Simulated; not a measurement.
**Rhenium, dhcp under PBEsol: structure, energy and stiffness**

Aim: take rhenium in the dhcp structure, relax it, solve it on a dense k-mesh, then scale the cell to 7 volumes from 88 to 112 % of the relaxed one and try a fit of the equation of state. Spin polarisation is left out. The k-meshes are 13×13×4 for the relaxation; 17×17×5 for the dense run; 15×15×4 for the volumes.

Program: an electronic-structure code. Level of theory: DFT PBEsol, plane waves (420 eV) with PAW, scalar-relativistic; PBE-made PAW files. These are calculated values, not measurements.

## Step 1: Starting point

Symmetry: P6_3/mmc, No. 194, hexagonal system. Conventional cell: a = 2.751 Å, b = 2.751 Å, c = 8.983 Å, α = 90.00°, β = 90.00°, γ = 120.00°. Re (site symmetry -3m) has 12 Re at 2.75 Å as nearest neighbours. Around Re (site symmetry -6m2) lie 12 Re at 2.75 Å.

Coordinates:

```xyz
4
Lattice="2.7505 0.0000 0.0000 -1.3753 2.3820 0.0000 0.0000 0.0000 8.9832" Properties=species:S:1:pos:R:3 pbc="T T T"
Re    0.0000    0.0000    0.0000
Re    0.0000    0.0000    4.4916
Re    0.0000    1.5880    2.2458
Re    1.3753    0.7940    6.7374
```

## Step 2: Relaxing cell and atoms

Input file input.yaml:

```yaml
crystal:
  lattice:
    - [2.7505166939, 0.0, 0.0]
    - [-1.3752583469, 2.3820173304, 0.0]
    - [0.0, 0.0, 8.9831875222]
  atoms:
    - { symbol: Re, position: [0.0, 0.0, 0.0] }
    - { symbol: Re, position: [0.0, 0.0, 0.5] }
    - { symbol: Re, position: [0.3333333333, 0.6666666667, 0.25] }
    - { symbol: Re, position: [0.6666666667, 0.3333333333, 0.75] }
hamiltonian:
  xc: pbesol
  pseudopotentials:
    kind: paw
    paw:
      Re: "pseudopotentials/Re.paw"
basis:
  ecutwfc: 420
  fft_grid_basis: typed
kpoints:
  mp_grid: { grid: [13, 13, 4], shift: [0, 0, 0] }
magnetization:
  spin_polarized: false
scf:
  occupations: { method: fermi_dirac, width: 0.1 }
relax:
  max_steps: 60
  f_tol: 0.01
  cell: {}
```

Further steps of the session: Single point on a dense mesh; Equation of state: 88 %; Equation of state: 92 %; Equation of state: 96 %; Equation of state: 100 %; Equation of state: 104 %; Equation of state: 108 %; Equation of state: 112 %.

What does the calculation give? Wanted: space group; conventional cell; volume; shortest distance; gap on the mesh; relative to hcp; V₀, B₀, B₀′.

**Answer**, as computed:

| quantity | value |
| --- | --- |
| space group (spins left aside) | P6_3/mmc (No. 194) |
| conventional cell | a = 2.753 Å, c = 8.870 Å (c/a = 3.222) |
| volume | 14.551 Å³/atom |
| shortest distance | 2.728 Å |
| gap on the mesh | none (levels filled in part) |
| relative to hcp | -1 meV/atom |
| V₀, B₀, B₀′ | 14.549 Å³/atom, 391 GPa, 4.4 |

From the guessed start the volume shrank by 1.1 % in 5 steps. It lies 1 meV/atom below the element's reference form at the same level (hcp, from a run of its own), within what mesh and smearing can decide. No gap shows: it is a metal or semimetal at this level. The fitted modulus is 391 GPa, among the stiffest elements; letting shape and positions relax at each volume could only lower it. The symmetry was held, so the structure may be unstable against distortions that break it.

**Sources of the measured values.**

Rhenium (hcp, $P6_3/mmc$): measured values

The ambient volume is $14.733$ Å$^3$ per atom, an X-ray value quoted from earlier work [1]. Thermal expansion and zero-point motion make it larger than the static volume, by roughly half a percent.

Photoemission with Mg K$\alpha$ radiation on elemental Re puts the $4f_{7/2}$ and $4f_{5/2}$ levels at binding energies of $39.8$ and $42.2$ eV, a spin-orbit splitting of $2.4$ eV [3]. The $4f_{7/2}$ energy is roughly half an electronvolt below the usual value for the metal. Core-hole relaxation affects both binding energies but largely cancels in the splitting, which is the better quantity to compare with ground-state eigenvalues.

Room-temperature diffraction in a diamond anvil cell to $414$ GPa, without a pressure medium and on a platinum pressure scale, gives $K_0 = 374 \pm 17$ GPa and $K_0' = 4.5 \pm 0.2$ [1]. These come from a Vinet fit with the ambient volume fixed at the value above, and are best compared as a pair.

In commercial powder at room temperature, the fitted centre of the $L_3$ white line is $10538.2 \pm 0.1$ eV, on an energy scale calibrated with elemental Re [2]. It marks the peak, not the absorption onset.

Magnetisation of unannealed powder shows type-I superconductivity at $2.5$ K [4]. This is doubtful as an intrinsic value: well-annealed rhenium usually gives about $1.7$ K, and the transition varies with preparation and shear strain [4].

Sources

[1] "Exploring toroidal anvil profiles for larger sample volumes above 4 Mbar" (2024, doi:10.1038/s41598-024-61861-2)
[2] "Spin-Orbit Coupling in Iridium-Based 5d Compounds Probed by X-ray Absorption Spectroscopy" (2012, arXiv:1205.6540)
[3] "Electronic structure of the Mo$_{1-x}$Re$_x$ alloys studied through resonant photoemission spectroscopy" (2018, arXiv:1801.05087)
[4] "Emergent superconductivity by Re doping in type -II Weyl semimetal NiTe2" (2020, arXiv:2009.08690)
